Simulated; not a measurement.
# BW: energies, forces and stress near the listed structure

Aim: see how energy, forces, stress and gap of BW answer to further strains and shifts, swapped elements, distortions that keep the symmetry, other functionals. Nothing is relaxed unless a step says so.

Method: DFT PBE, scalar-relativistic, plane waves, PAW.

## Step 1: Starting point

It takes space group Cmcm (No. 63, orthorhombic). Conventional cell: a = 3.162 Å, b = 8.482 Å, c = 3.095 Å, α = 90.00°, β = 90.00°, γ = 90.00°. Around B (site symmetry m2m) lie 2 B at 1.86 Å and 7 W at 2.32 to 2.50 Å. W (site symmetry m2m) has 7 B at 2.32 to 2.50 Å as nearest neighbours.

Structure file:

```cif
data_structure
_symmetry_space_group_name_H-M 'Cmcm'
_symmetry_Int_Tables_number 63
_cell_length_a 3.1618
_cell_length_b 8.4822
_cell_length_c 3.0951
_cell_angle_alpha 90.000
_cell_angle_beta 90.000
_cell_angle_gamma 90.000
_cell_volume 83.01
loop_
_atom_site_label
_atom_site_type_symbol
_atom_site_symmetry_multiplicity
_atom_site_Wyckoff_symbol
_atom_site_fract_x
_atom_site_fract_y
_atom_site_fract_z
_atom_site_occupancy
B1 B 4 c 0.00000 0.43898 0.75000 1
W1 W 4 c 0.00000 0.14461 0.75000 1
```

The structure comes from the Materials Project (structure only).

## Step 2: A distortion that keeps the symmetry

The change: strain xx, yy, zz, yz, xz, xy = -1.2, +8.7, +6.9, +0.0, +0.0, +0.0 %; atoms moved by 0.03 Å root mean square, at most 0.04 Å.

Contents of input.yaml:

```yaml
crystal:
  lattice:
    - [1.5614925336, -4.6089900541, 0.0]
    - [1.5614925336, 4.6089900541, 0.0]
    - [0.0, 0.0, 3.3077616906]
  atoms:
    - { symbol: B, position: [0.5659805601, 0.4340194399, 0.25] }
    - { symbol: B, position: [0.4340194399, 0.5659805601, 0.75] }
    - { symbol: W, position: [0.8547301901, 0.1452698099, 0.25] }
    - { symbol: W, position: [0.1452698099, 0.8547301901, 0.75] }
basis:
  ecutwfc: 420
kpoints:
  mp_grid: { grid: [14, 14, 14] }
hamiltonian:
  xc: pbe
scf:
  occupations: { method: gaussian, width: 0.1 }
output:
  forces: true
  stress: true
  eigenvalues: true
  populations: true
```

Run with:

```bash
$ dft run input.yaml --threads 1 --pin off --max-ram 1331MiB --backend cpu --events-out ev --progress --plain --runs-dir out
```

The log of the run, shortened:

```text
Warning: RAYON_NUM_THREADS=1 ignored (pool sized by the plan → 1); use --threads N
[...]
Pseudopotentials: kind: paw
Pseudopotential: B, paw, valence charge 3, recommended cutoff 420 eV (normal), B.paw
Pseudopotential: W, paw, valence charge 14, recommended cutoff 420 eV (normal), W.paw
Functional definition: PBE
[...]
Crystal: 4 atoms, lattice volume = 47.611 Å³
Basis set: ecut = 420 eV, 937 PW (Γ), exchange–correlation on 72×72×48 points (8 copies of the dense FFT grid, shifted against one another)
Bands: 21, of which v1, the nominal top of the filled ones, is band 17 counted from 1 (16 counted from 0)
Symmetry: 8 space group operations
Space group: Cmcm (ITA 63), of the structure as read, at distance tolerance 3.6e-5 Å
k-points: 456 of 2744
[...]
SCF iter   1: F=—  HF=-21082.033540 eV  |F-HF|=—  |Δ(HF+E_count)|=         —  Δρ=3.50e-3  dr2=6.36e-3  ethr=1.77e-3  ⟨swp⟩=5.1  Hψ=43741  notcnv=0
[...]
SCF iter   6: F=-21082.032816 eV  HF=-21082.032816 eV  |F-HF|=5.09e-11  |Δ(HF+E_count)|=  3.46e-10  Δρ=1.10e-6  dr2=3.65e-10  ethr=6.25e-11  ⟨swp⟩=3.0  Hψ=35695  notcnv=0
[...]
SCF converged after 6 iterations
Free energy (F): -21082.032816 eV
[...]
E sigma→0 (E₀):  -21082.027767 eV
Entropy (-TS):   -0.010099 eV (-2.525 meV/atom)
Fermi energy:    18.588302 eV
[...]
--- Forces (eV/Å), atoms counted from 1 ---
  atom   1  B      0.00000000     0.44560408     0.00000000
  atom   2  B      0.00000000    -0.44560408     0.00000000
  atom   3  W      0.00000000    -0.63946712     0.00000000
  atom   4  W      0.00000000     0.63946712     0.00000000
[...]
--- Stress (GPa, compression-positive) ---
      -17.427077       0.000000       0.000000
        0.000000     -39.261274       0.000000
        0.000000       0.000000     -39.611785
  P = ⅓ Tr σ = -32.1000 GPa (-321.000 kbar)
--- Band table (eV; the first three rows and the last of 456) ---
  k-point 0: bands = ["-56.0375", "-55.9892", "-20.4820", "-20.3053", "-20.1832", "-20.0713", "-20.0547", "-20.0343", "5.6177", "10.3309", "13.7189", "14.0105", "14.5391", "15.5468", "16.0145", "18.0987", "18.2312", "18.8341", "19.4219", "19.7946", "20.0032"]
[...]
--- Löwdin populations: 4 sites ---
  site symbol       q [e]
     0      B      3.5602
     1      B      3.5602
     2      W     13.3675
     3      W     13.3675
  spilling = 0.004253 (of n_electrons = 34.000000)
```

Run time: 15 s. Hardware: 1 thread of an x86-64 CPU, shared host; peak memory 0.66 GiB.

Per atom:

```
atom  Löwdin electrons
  B1              3.56
  B2              3.56
  W3             13.37
  W4             13.37
```

## Step 3: Another functional, on a distorted cell: PBEsol

The change: strain xx, yy, zz, yz, xz, xy = -7.4, +3.3, -4.1, +0.0, +0.0, +0.0 %; atoms moved by 0.25 Å root mean square, at most 0.32 Å.

Contents of input.yaml:

```yaml
crystal:
  lattice:
    - [1.46377673, -4.3790791731, 0.0]
    - [1.46377673, 4.3790791731, 0.0]
    - [0.0, 0.0, 2.9687215337]
  atoms:
    - { symbol: B, position: [0.5990823707, 0.4009176293, 0.25] }
    - { symbol: B, position: [0.4009176293, 0.5990823707, 0.75] }
    - { symbol: W, position: [0.8383924118, 0.1616075882, 0.25] }
    - { symbol: W, position: [0.1616075882, 0.8383924118, 0.75] }
basis:
  ecutwfc: 420
kpoints:
  mp_grid: { grid: [14, 14, 14] }
hamiltonian:
  xc: pbesol
scf:
  occupations: { method: gaussian, width: 0.1 }
output:
  forces: true
  stress: true
  eigenvalues: true
  write_density: true
  write_potential: true
  elf: true
  volumetric_format: npy
```

Run with:

```bash
$ dft run input.yaml --threads 1 --pin off --max-ram 1331MiB --backend cpu --events-out ev --progress --plain --runs-dir out
```

The log of the run, shortened:

```text
Warning: RAYON_NUM_THREADS=1 ignored (pool sized by the plan → 1); use --threads N
[...]
[... 3 set-up lines as earlier in the session ...]
Functional definition: PBEsol
[...]
Crystal: 4 atoms, lattice volume = 38.059 Å³
Basis set: ecut = 420 eV, 743 PW (Γ), exchange–correlation on 64×64×40 points (8 copies of the dense FFT grid, shifted against one another)
Bands: 21, of which v1, the nominal top of the filled ones, is band 17 counted from 1 (16 counted from 0)
[... 1 set-up line as earlier in the session ...]
Space group: Cmcm (ITA 63), of the structure as read, at distance tolerance 3.4e-5 Å
k-points: 456 of 2744
[...]
SCF iter   1: F=—  HF=-20816.999487 eV  |F-HF|=—  |Δ(HF+E_count)|=         —  Δρ=1.06e-2  dr2=4.95e-2  ethr=1.77e-3  ⟨swp⟩=5.6  Hψ=46164  notcnv=0
[...]
SCF iter   6: F=-20816.985734 eV  HF=-20816.985734 eV  |F-HF|=1.58e-9  |Δ(HF+E_count)|=   2.69e-8  Δρ=2.51e-6  dr2=2.54e-9  ethr=2.94e-10  ⟨swp⟩=10.2  Hψ=65421  notcnv=0
[...]
SCF converged after 6 iterations
Free energy (F): -20816.985734 eV
[...]
E sigma→0 (E₀):  -20816.982075 eV
Entropy (-TS):   -0.007317 eV (-1.829 meV/atom)
Fermi energy:    23.572419 eV
[...]
--- Forces (eV/Å), atoms counted from 1 ---
  atom   1  B      0.00000000     4.31616860     0.00000000
  atom   2  B      0.00000000    -4.31616860     0.00000000
  atom   3  W      0.00000000    -8.02011754     0.00000000
  atom   4  W      0.00000000     8.02011754     0.00000000
[...]
--- Stress (GPa, compression-positive) ---
       75.664611       0.000000       0.000000
        0.000000      58.750479       0.000000
        0.000000       0.000000      65.422198
  P = ⅓ Tr σ = 66.6124 GPa (666.124 kbar)
--- Band table (eV; the first three rows and the last of 456) ---
[... band rows left out ...]
[...]
```

Run time: 13 s. Hardware: 1 thread of an x86-64 CPU, shared host; peak memory 0.6 GiB.

Axes a, b and c in the maps are those of this run's conventional cell (a, b, c = 2.928, 8.758, 2.969 Å).

Density in a lattice plane of the grid's cell (edges 8.76 and 2.97 Å, at 0.000 of the third edge), which holds B and W.

Ten even steps from '0' (0.23 e/Å³) to '9' (5.08 e/Å³):
```
000000000000000010399940
000000000000000010399940
000232000000000000023200
004999301000000000000000
004999301000000000000000
000232000000000000023200
```
Columns run along the first of these edges and rows up along the second, over one cell in 24 and 6 even steps from the bottom left corner. Atoms in the plane (fractional): B at (0.40, 0.25), B at (0.60, 0.75), W at (0.16, 0.25), W at (0.84, 0.75).

ELF in the same plane.

Ten even steps from '0' (0.08) to '9' (0.71):
```
243223444554530184583781
243223444554530184583781
312675269998789996257621
218738548103545544432234
218738548103545544432234
312675269998789996257621
```
Columns run along the first of these edges and rows up along the second, over one cell in 24 and 6 even steps from the bottom left corner. Atoms in the plane (fractional): B at (0.40, 0.25), B at (0.60, 0.75), W at (0.16, 0.25), W at (0.84, 0.75).

Both are smooth fields of the valence electrons: close to the nuclei they are not physical.

Maxima of ELF outside the ion cores: 0.71 beside B, off the lines to its neighbours, 0.8 Å from B.

## Step 4: A distortion of lower symmetry

What differs from the listed cell: strain xx, yy, zz, yz, xz, xy = +5.7, +0.2, +6.6, +0.4, +0.0, +0.0 %; atoms moved by 0.10 Å root mean square, at most 0.11 Å.

Contents of input.yaml:

```yaml
crystal:
  lattice:
    - [1.6709860873, -4.2483679878, -0.0169644627]
    - [1.6709860873, 4.2483679878, 0.0169644627]
    - [0.0, 0.012380506, 3.3007667047]
  atoms:
    - { symbol: B, position: [0.5601467622, 0.4141659659, 0.2387858579] }
    - { symbol: B, position: [0.4141659659, 0.5601467622, 0.7612141421] }
    - { symbol: W, position: [0.8705929514, 0.1550943205, 0.2276423039] }
    - { symbol: W, position: [0.1550943205, 0.8705929514, 0.7723576961] }
basis:
  ecutwfc: 420
kpoints:
  mp_grid: { grid: [12, 12, 12] }
hamiltonian:
  xc: pbe
scf:
  occupations: { method: gaussian, width: 0.1 }
output:
  forces: true
  stress: true
  eigenvalues: true
  populations: true
```

Run with:

```bash
$ dft run input.yaml --threads 1 --pin off --max-ram 1331MiB --backend cpu --events-out ev --progress --plain --runs-dir out
```

The log of the run, shortened:

```text
Warning: RAYON_NUM_THREADS=1 ignored (pool sized by the plan → 1); use --threads N
[...]
[... 4 set-up lines as earlier in the session ...]
[...]
Crystal: 4 atoms, lattice volume = 46.863 Å³
Basis set: ecut = 420 eV, 935 PW (Γ), exchange–correlation on 64×64×48 points (8 copies of the dense FFT grid, shifted against one another)
Bands: 21, of which v1, the nominal top of the filled ones, is band 17 counted from 1 (16 counted from 0)
Symmetry: 2 space group operations
Space group: C2 (ITA 5), of the structure as read, at distance tolerance 3.6e-5 Å
k-points: 476 of 1728 (time reversal used)
[...]
SCF iter   1: F=—  HF=-21082.137922 eV  |F-HF|=—  |Δ(HF+E_count)|=         —  Δρ=4.21e-3  dr2=4.74e-3  ethr=1.77e-3  ⟨swp⟩=5.1  Hψ=45792  notcnv=0
[...]
SCF converged after 6 iterations
Free energy (F): -21082.137634 eV
[...]
E sigma→0 (E₀):  -21082.132685 eV
Entropy (-TS):   -0.009897 eV (-2.474 meV/atom)
Fermi energy:    18.990472 eV
[...]
--- Forces (eV/Å), atoms counted from 1 ---
  atom   1  B      0.70333756     0.66562942     0.36749473
  atom   2  B      0.70333756    -0.66562942    -0.36749473
  atom   3  W     -0.70333670    -0.06088931     1.12047034
  atom   4  W     -0.70333670     0.06088931    -1.12047034
[...]
--- Stress (GPa, compression-positive) ---
      -28.246213       0.000000       0.000000
        0.000000     -19.537582       1.252473
        0.000000       1.252473     -30.951056
  P = ⅓ Tr σ = -26.2450 GPa (-262.450 kbar)
--- Band table (eV; the first three rows and the last of 476) ---
[... band rows left out ...]
[...]
--- Löwdin populations: 4 sites ---
  site symbol       q [e]
     0      B      3.5949
     1      B      3.5949
     2      W     13.3329
     3      W     13.3329
  spilling = 0.004249 (of n_electrons = 34.000000)
```

It took 25 s on 1 thread of an x86-64 CPU, shared host; peak memory 0.73 GiB.

Site by site:

```
atom  Löwdin electrons
  B1              3.59
  B2              3.59
  W3             13.33
  W4             13.33
```

Sizes of the forces (eV/Å): B1 1.04, B2 1.04, W3 1.32, W4 1.32.

## Step 5: A distortion that keeps the symmetry

What differs from the listed cell: strain xx, yy, zz, yz, xz, xy = -2.9, +0.3, -2.5, +0.0, +0.0, +0.0 %; atoms moved by 0.25 Å root mean square, at most 0.28 Å.

Contents of input.yaml:

```yaml
crystal:
  lattice:
    - [1.5343799947, -4.2535421489, 0.0]
    - [1.5343799947, 4.2535421489, 0.0]
    - [0.0, 0.0, 3.0186459242]
  atoms:
    - { symbol: B, position: [0.5871857454, 0.4128142546, 0.25] }
    - { symbol: B, position: [0.4128142546, 0.5871857454, 0.75] }
    - { symbol: W, position: [0.8229381974, 0.1770618026, 0.25] }
    - { symbol: W, position: [0.1770618026, 0.8229381974, 0.75] }
basis:
  ecutwfc: 420
kpoints:
  mp_grid: { grid: [14, 14, 14] }
hamiltonian:
  xc: pbe
scf:
  occupations: { method: gaussian, width: 0.1 }
output:
  forces: true
  stress: true
  eigenvalues: true
  populations: true
```

Run with:

```bash
$ dft run input.yaml --threads 1 --pin off --max-ram 1331MiB --backend cpu --events-out ev --progress --plain --runs-dir out
```

The log of the run, shortened:

```text
Warning: RAYON_NUM_THREADS=1 ignored (pool sized by the plan → 1); use --threads N
[...]
[... 4 set-up lines as earlier in the session ...]
[...]
Crystal: 4 atoms, lattice volume = 39.403 Å³
Basis set: ecut = 420 eV, 769 PW (Γ), exchange–correlation on 64×64×48 points (8 copies of the dense FFT grid, shifted against one another)
Bands: 21, of which v1, the nominal top of the filled ones, is band 17 counted from 1 (16 counted from 0)
[... 2 set-up lines as earlier in the session ...]
k-points: 456 of 2744
[...]
SCF iter   1: F=—  HF=-21078.338891 eV  |F-HF|=—  |Δ(HF+E_count)|=         —  Δρ=5.96e-3  dr2=1.15e-2  ethr=1.77e-3  ⟨swp⟩=5.8  Hψ=45943  notcnv=0
[...]
SCF converged after 6 iterations
Free energy (F): -21078.336646 eV
[...]
E sigma→0 (E₀):  -21078.332510 eV
Entropy (-TS):   -0.008273 eV (-2.068 meV/atom)
Fermi energy:    22.930297 eV
[...]
--- Forces (eV/Å), atoms counted from 1 ---
  atom   1  B      0.00000000     5.86480400    -0.00000000
  atom   2  B     -0.00000000    -5.86480400     0.00000000
  atom   3  W      0.00000000   -12.50845581     0.00000000
  atom   4  W     -0.00000000    12.50845581    -0.00000000
[...]
--- Stress (GPa, compression-positive) ---
       69.859265      -0.000000       0.000000
       -0.000000      75.117288      -0.000000
        0.000000      -0.000000      68.998813
  P = ⅓ Tr σ = 71.3251 GPa (713.251 kbar)
--- Band table (eV; the first three rows and the last of 456) ---
[... band rows left out ...]
[...]
--- Löwdin populations: 4 sites ---
  site symbol       q [e]
     0      B      3.5295
     1      B      3.5295
     2      W     13.4042
     3      W     13.4042
  spilling = 0.003904 (of n_electrons = 34.000000)
```

Wall time 13 s (1 thread of an x86-64 CPU, shared host); peak memory 0.61 GiB.

By site:

```
atom  Löwdin electrons
  B1              3.53
  B2              3.53
  W3             13.40
  W4             13.40
```

(Part 1 of 2 ends here.)
